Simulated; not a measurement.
# Al2Ru: convergence and cost

The task, for Al2Ru: sweep the mixing step, then see how the length of the Broyden history moves the results.

Method: DFT PBEsol, scalar-relativistic, plane waves, PAW.

2 further runs of the same task are left out: 1 that didn't finish, 1 set aside as unsound or not needed. Runs told in other sessions of the task aren't counted.

## Step 1: The system as given

It takes space group I4/mmm (No. 139, tetragonal). Conventional cell: a = 3.121 Å, b = 3.121 Å, c = 8.444 Å, α = 90.00°, β = 90.00°, γ = 90.00°. Around Al (site symmetry 4mm) lie 5 Ru at 2.58 to 2.88 Å and 5 Al at 2.69 Å. Ru (site symmetry 4/mmm) is surrounded by 10 Al at 2.58 to 2.88 Å.

Structure file:

```cif
data_structure
_symmetry_space_group_name_H-M 'I4/mmm'
_symmetry_Int_Tables_number 139
_cell_length_a 3.1208
_cell_length_b 3.1208
_cell_length_c 8.4436
_cell_angle_alpha 90.000
_cell_angle_beta 90.000
_cell_angle_gamma 90.000
_cell_volume 82.24
loop_
_atom_site_label
_atom_site_type_symbol
_atom_site_symmetry_multiplicity
_atom_site_Wyckoff_symbol
_atom_site_fract_x
_atom_site_fract_y
_atom_site_fract_z
_atom_site_occupancy
Al1 Al 4 e 0.50000 0.50000 0.15920 1
Ru1 Ru 2 a 0.00000 0.00000 0.00000 1
```

The structure comes from the Materials Project (structure only); it is used as listed.

## Step 2: The base input

Input file input.yaml:

```yaml
crystal:
  lattice:
    - [-1.56042162, 1.56042162, 4.22180559]
    - [1.56042162, -1.56042162, 4.22180559]
    - [1.56042162, 1.56042162, -4.22180559]
  atoms:
    - { symbol: Al, position: [0.65920219, 0.65920219, 0.0] }
    - { symbol: Al, position: [0.34079781, 0.34079781, 0.0] }
    - { symbol: Ru, position: [0.0, 0.0, 0.0] }
basis:
  ecutwfc: 420
kpoints:
  mp_grid: { grid: [18, 18, 18] }
hamiltonian:
  xc: pbesol
scf:
  occupations: { method: gaussian, width: 0.1 }
output:
  forces: true
  stress: true
  eigenvalues: true
  populations: true
  write_density: true
  write_potential: true
  elf: true
  volumetric_format: npy
```

Its results, from an earlier run: -2289.1907 eV/atom at zero smearing, pressure -0.43 GPa, largest force 0.049 eV/Å, no gap on the mesh, in 6 SCF cycles and 22 s.

## Step 3: Mixing step: 0.05

input.yaml: that of step 2 with these lines changed.

```diff
@@ -17,2 +17,6 @@
   occupations: { method: gaussian, width: 0.1 }
+  mixing: { beta: 0.05 }
+  max_iter: 120
+  lower_state_search: "off"
+  initial_density: { chi_scale: 0, normalization: atom }
 output:
@@ -21,6 +25 @@
   eigenvalues: true
-  populations: true
-  write_density: true
-  write_potential: true
-  elf: true
-  volumetric_format: npy
```

The run is started by

```console
dft run input.yaml --threads 1 --pin off --max-ram 2560MiB --backend cpu --events-out ev --progress --plain --runs-dir out
```

The log of the run, cut to the lines that bear on the results:

```text
Warning: RAYON_NUM_THREADS=1 ignored (pool sized by the plan → 1); use --threads N
[...]
Pseudopotentials: kind: paw
Pseudopotential: Al, paw, valence charge 3, recommended cutoff 420 eV (normal), Al.paw
Pseudopotential: Ru, paw, valence charge 16, recommended cutoff 420 eV (normal), Ru.paw
Functional definition: PBEsol
[...]
Crystal: 3 atoms, lattice volume = 41.119 Å³
Basis set: ecut = 420 eV, 795 PW (Γ), FFT grids on a1+a3, a2+a3, a3, exchange–correlation on 48×48×64 points (8 copies of the dense FFT grid, shifted against one another)
Bands: 15, of which v1, the nominal top of the filled ones, is band 11 counted from 1 (10 counted from 0)
Symmetry: 16 space group operations
Space group: I4/mmm (ITA 139), of the structure as read, at distance tolerance 3.5e-5 Å
k-points: 480 of 5832
[...]
SCF iter   1: F=—  HF=-6868.602542 eV  |F-HF|=—  |Δ(HF+E_count)|=         —  Δρ=9.99e-2  dr2=4.53e0  ethr=3.10e-3  ⟨swp⟩=5.1  Hψ=37947  notcnv=0
[...]
SCF iter   8: F=-6867.572873 eV  HF=-6867.572873 eV  |F-HF|=8.86e-9  |Δ(HF+E_count)|=   2.27e-7  Δρ=7.70e-6  dr2=1.41e-8  ethr=4.55e-10  ⟨swp⟩=5.3  Hψ=35097  notcnv=0
[...]
SCF converged after 8 iterations
Free energy (F): -6867.572873 eV
[...]
E sigma→0 (E₀):  -6867.572250 eV
Entropy (-TS):   -0.001246 eV (-0.415 meV/atom)
Fermi energy:    14.019148 eV
[...]
--- Forces (eV/Å), atoms counted from 1 ---
  atom   1  Al     0.00000000    -0.00000000    -0.04889152
  atom   2  Al    -0.00000000    -0.00000000     0.04889152
  atom   3  Ru    -0.00000000     0.00000000     0.00000000
[...]
--- Stress (GPa, compression-positive) ---
       -0.193747       0.000000       0.000000
        0.000000      -0.193747      -0.000000
        0.000000       0.000000      -0.900929
  P = ⅓ Tr σ = -0.4295 GPa (-4.295 kbar)
--- Band table (eV; the first three rows and the last of 480) ---
  k-point 0: bands = ["-58.5010", "-28.5443", "-28.5443", "-28.4710", "3.0984", "8.5804", "10.1807", "12.0222", "12.0222", "12.0280", "13.0597", "16.4024", "18.6596", "20.1163", "20.1163"]
[...]
```

Wall time 17 s (1 thread of Arm Neoverse V1, shared host); peak memory 0.48 GiB.

Result: -2289.1908 eV/atom at zero smearing, pressure -0.43 GPa, largest force 0.049 eV/Å and no gap on the mesh.

## Step 4: Mixing step: 0.1

input.yaml: that of step 3 with these lines changed.

```diff
@@ -17,3 +17,3 @@
   occupations: { method: gaussian, width: 0.1 }
-  mixing: { beta: 0.05 }
+  mixing: { beta: 0.1 }
   max_iter: 120
```

The run is started by

```console
dft run input.yaml --threads 1 --pin off --max-ram 2560MiB --backend cpu --events-out ev --progress --plain --runs-dir out
```

The log of the run, cut to the lines that bear on the results:

```text
Warning: RAYON_NUM_THREADS=1 ignored (pool sized by the plan → 1); use --threads N
[...]
[... 4 set-up lines as earlier in the session ...]
[...]
Crystal: 3 atoms, lattice volume = 41.119 Å³
Basis set: ecut = 420 eV, 795 PW (Γ), FFT grids on a1+a3, a2+a3, a3, exchange–correlation on 48×48×64 points (8 copies of the dense FFT grid, shifted against one another)
Bands: 15, of which v1, the nominal top of the filled ones, is band 11 counted from 1 (10 counted from 0)
[... 2 set-up lines as earlier in the session ...]
k-points: 480 of 5832
[...]
SCF iter   1: F=—  HF=-6868.602542 eV  |F-HF|=—  |Δ(HF+E_count)|=         —  Δρ=9.99e-2  dr2=4.53e0  ethr=3.10e-3  ⟨swp⟩=5.1  Hψ=37947  notcnv=0
[...]
SCF iter   8: F=-6867.572873 eV  HF=-6867.572873 eV  |F-HF|=8.27e-9  |Δ(HF+E_count)|=   2.19e-7  Δρ=6.55e-6  dr2=1.18e-8  ethr=4.55e-10  ⟨swp⟩=5.1  Hψ=34874  notcnv=0
[...]
SCF converged after 8 iterations
Free energy (F): -6867.572873 eV
[...]
E sigma→0 (E₀):  -6867.572250 eV
Entropy (-TS):   -0.001246 eV (-0.415 meV/atom)
Fermi energy:    14.019146 eV
[...]
--- Forces (eV/Å), atoms counted from 1 ---
  atom   1  Al     0.00000000     0.00000000    -0.04889374
  atom   2  Al     0.00000000     0.00000000     0.04889374
  atom   3  Ru    -0.00000000     0.00000000    -0.00000000
[...]
--- Stress (GPa, compression-positive) ---
       -0.193857       0.000000      -0.000000
        0.000000      -0.193857      -0.000000
        0.000000       0.000000      -0.900908
  P = ⅓ Tr σ = -0.4295 GPa (-4.295 kbar)
--- Band table (eV; the first three rows and the last of 480) ---
  k-point 0: bands = ["-58.5010", "-28.5443", "-28.5443", "-28.4710", "3.0983", "8.5804", "10.1807", "12.0223", "12.0223", "12.0280", "13.0597", "16.4024", "18.6596", "20.1163", "20.1163"]
[...]
```

Wall time 16 s (1 thread of Arm Neoverse V1, shared host); peak memory 0.47 GiB.

Result: -2289.1908 eV/atom at zero smearing, pressure -0.43 GPa, largest force 0.049 eV/Å and no gap on the mesh.

## Step 5: Mixing step: 0.4

input.yaml: that of step 4 with these lines changed.

```diff
@@ -17,3 +17,3 @@
   occupations: { method: gaussian, width: 0.1 }
-  mixing: { beta: 0.1 }
+  mixing: { beta: 0.4 }
   max_iter: 120
```

The run is started by

```console
dft run input.yaml --threads 1 --pin off --max-ram 2560MiB --backend cpu --events-out ev --progress --plain --runs-dir out
```

The log of the run, cut to the lines that bear on the results:

```text
Warning: RAYON_NUM_THREADS=1 ignored (pool sized by the plan → 1); use --threads N
[...]
[... 4 set-up lines as earlier in the session ...]
[...]
Crystal: 3 atoms, lattice volume = 41.119 Å³
Basis set: ecut = 420 eV, 795 PW (Γ), FFT grids on a1+a3, a2+a3, a3, exchange–correlation on 48×48×64 points (8 copies of the dense FFT grid, shifted against one another)
Bands: 15, of which v1, the nominal top of the filled ones, is band 11 counted from 1 (10 counted from 0)
[... 2 set-up lines as earlier in the session ...]
k-points: 480 of 5832
[...]
SCF iter   1: F=—  HF=-6868.602542 eV  |F-HF|=—  |Δ(HF+E_count)|=         —  Δρ=9.99e-2  dr2=4.53e0  ethr=3.10e-3  ⟨swp⟩=5.1  Hψ=37947  notcnv=0
[...]
SCF iter  10: F=-6867.572873 eV  HF=-6867.572873 eV  |F-HF|=2.93e-9  |Δ(HF+E_count)|=   1.94e-8  Δρ=2.71e-6  dr2=3.54e-9  ethr=4.55e-10  ⟨swp⟩=4.0  Hψ=21552  notcnv=0
[...]
SCF converged after 10 iterations
Free energy (F): -6867.572873 eV
[...]
E sigma→0 (E₀):  -6867.572250 eV
Entropy (-TS):   -0.001246 eV (-0.415 meV/atom)
Fermi energy:    14.019114 eV
[...]
--- Forces (eV/Å), atoms counted from 1 ---
  atom   1  Al     0.00000000    -0.00000000    -0.04894532
  atom   2  Al     0.00000000    -0.00000000     0.04894532
  atom   3  Ru    -0.00000000     0.00000000    -0.00000000
[...]
--- Stress (GPa, compression-positive) ---
       -0.193920      -0.000000      -0.000000
       -0.000000      -0.193920      -0.000000
       -0.000000      -0.000000      -0.899982
  P = ⅓ Tr σ = -0.4293 GPa (-4.293 kbar)
--- Band table (eV; the first three rows and the last of 480) ---
  k-point 0: bands = ["-58.5011", "-28.5444", "-28.5444", "-28.4711", "3.0984", "8.5804", "10.1807", "12.0222", "12.0222", "12.0280", "13.0596", "16.4023", "18.6596", "20.1163", "20.1163"]
[...]
```

Run time: 19 s. Hardware: 1 thread of Arm Neoverse V1, shared host; peak memory 0.48 GiB.

Read-out: -2289.1907 eV/atom at zero smearing, pressure -0.43 GPa, largest force 0.049 eV/Å and no gap on the mesh.

## Step 6: Mixing step set to 0.8

input.yaml: that of step 5 with these lines changed.

```diff
@@ -17,3 +17,3 @@
   occupations: { method: gaussian, width: 0.1 }
-  mixing: { beta: 0.4 }
+  mixing: { beta: 0.8 }
   max_iter: 120
```

The run is started by

```console
dft run input.yaml --threads 1 --pin off --max-ram 2560MiB --backend cpu --events-out ev --progress --plain --runs-dir out
```

The log of the run, cut to the lines that bear on the results:

```text
Warning: RAYON_NUM_THREADS=1 ignored (pool sized by the plan → 1); use --threads N
[...]
[... 4 set-up lines as earlier in the session ...]
[...]
Crystal: 3 atoms, lattice volume = 41.119 Å³
Basis set: ecut = 420 eV, 795 PW (Γ), FFT grids on a1+a3, a2+a3, a3, exchange–correlation on 48×48×64 points (8 copies of the dense FFT grid, shifted against one another)
Bands: 15, of which v1, the nominal top of the filled ones, is band 11 counted from 1 (10 counted from 0)
[... 2 set-up lines as earlier in the session ...]
k-points: 480 of 5832
[...]
SCF iter   1: F=—  HF=-6868.602542 eV  |F-HF|=—  |Δ(HF+E_count)|=         —  Δρ=9.99e-2  dr2=4.53e0  ethr=3.10e-3  ⟨swp⟩=5.1  Hψ=37947  notcnv=0
[...]
SCF iter   9: F=-6867.572873 eV  HF=-6867.572873 eV  |F-HF|=2.59e-8  |Δ(HF+E_count)|=   4.21e-7  Δρ=1.05e-5  dr2=3.33e-8  ethr=4.55e-10  ⟨swp⟩=3.0  Hψ=30643  notcnv=0
[...]
SCF converged after 9 iterations
Free energy (F): -6867.572873 eV
[...]
E sigma→0 (E₀):  -6867.572250 eV
Entropy (-TS):   -0.001247 eV (-0.416 meV/atom)
Fermi energy:    14.019089 eV
[...]
--- Forces (eV/Å), atoms counted from 1 ---
  atom   1  Al     0.00000000     0.00000000    -0.04897604
  atom   2  Al     0.00000000    -0.00000000     0.04897604
  atom   3  Ru    -0.00000000    -0.00000000    -0.00000000
[...]
--- Stress (GPa, compression-positive) ---
       -0.194254       0.000000       0.000000
        0.000000      -0.194254       0.000000
       -0.000000      -0.000000      -0.899492
  P = ⅓ Tr σ = -0.4293 GPa (-4.293 kbar)
--- Band table (eV; the first three rows and the last of 480) ---
  k-point 0: bands = ["-58.5012", "-28.5445", "-28.5445", "-28.4711", "3.0984", "8.5804", "10.1806", "12.0222", "12.0222", "12.0280", "13.0595", "16.4023", "18.6596", "20.1162", "20.1162"]
[...]
```

Run time: 18 s. Hardware: 1 thread of Arm Neoverse V1, shared host; peak memory 0.48 GiB.

This run gives -2289.1907 eV/atom at zero smearing, pressure -0.43 GPa, largest force 0.049 eV/Å and no gap on the mesh.

## Step 7: Mixing step set to 1

input.yaml: that of step 6 with these lines changed.

```diff
@@ -17,3 +17,3 @@
   occupations: { method: gaussian, width: 0.1 }
-  mixing: { beta: 0.8 }
+  mixing: { beta: 1.0 }
   max_iter: 120
```

The run is started by

```console
dft run input.yaml --threads 1 --pin off --max-ram 2560MiB --backend cpu --events-out ev --progress --plain --runs-dir out
```

The log of the run, cut to the lines that bear on the results:

```text
Warning: RAYON_NUM_THREADS=1 ignored (pool sized by the plan → 1); use --threads N
[...]
[... 4 set-up lines as earlier in the session ...]
[...]
Crystal: 3 atoms, lattice volume = 41.119 Å³
Basis set: ecut = 420 eV, 795 PW (Γ), FFT grids on a1+a3, a2+a3, a3, exchange–correlation on 48×48×64 points (8 copies of the dense FFT grid, shifted against one another)
Bands: 15, of which v1, the nominal top of the filled ones, is band 11 counted from 1 (10 counted from 0)
[... 2 set-up lines as earlier in the session ...]
k-points: 480 of 5832
[...]
SCF converged after 9 iterations
Free energy (F): -6867.572873 eV
[...]
E sigma→0 (E₀):  -6867.572250 eV
Entropy (-TS):   -0.001246 eV (-0.415 meV/atom)
Fermi energy:    14.019112 eV
[...]
--- Forces (eV/Å), atoms counted from 1 ---
  atom   1  Al    -0.00000000    -0.00000000    -0.04894433
  atom   2  Al    -0.00000000    -0.00000000     0.04894433
  atom   3  Ru    -0.00000000     0.00000000     0.00000000
[...]
--- Stress (GPa, compression-positive) ---
       -0.194057       0.000000       0.000000
        0.000000      -0.194057       0.000000
        0.000000       0.000000      -0.899996
  P = ⅓ Tr σ = -0.4294 GPa (-4.294 kbar)
--- Band table (eV; the first three rows and the last of 480) ---
  k-point 0: bands = ["-58.5012", "-28.5445", "-28.5445", "-28.4711", "3.0984", "8.5804", "10.1807", "12.0222", "12.0222", "12.0280", "13.0596", "16.4023", "18.6596", "20.1163", "20.1163"]
[...]
```

It took 22 s on 1 thread of Arm Neoverse V1, shared host; peak memory 0.48 GiB.

This run gives -2289.1907 eV/atom at zero smearing, pressure -0.43 GPa, largest force 0.049 eV/Å and no gap on the mesh.

## Step 8: What the mixing step changes

All start from plain superposed atomic densities.

```
mixing step  converged  SCF cycles  energy above the lowest (meV/atom)  CPU time
       0.05        yes           8                                0.00      17 s
        0.1        yes           8                                0.00      16 s
        0.4        yes          10                                0.00      19 s
        0.8        yes           9                                0.00      18 s
          1        yes           9                                0.00      22 s
```

Times: CPU seconds on a shared machine, a rough guide.

Residual dr2 (eV) at cycles 1, 3, 5 and 9:

```
mixing step        1        3        5        9
       0.05  4.5e+00  3.2e-01  1.3e-03     done
        0.1  4.5e+00  2.9e-01  1.2e-03     done
        0.4  4.5e+00  3.5e-01  6.7e-02  1.1e-07
        0.8  4.5e+00  4.2e-01  1.7e-02  3.3e-08
          1  4.5e+00  3.9e-01  3.7e-03  8.4e-09
```

(Continued in part 2 of 2.)
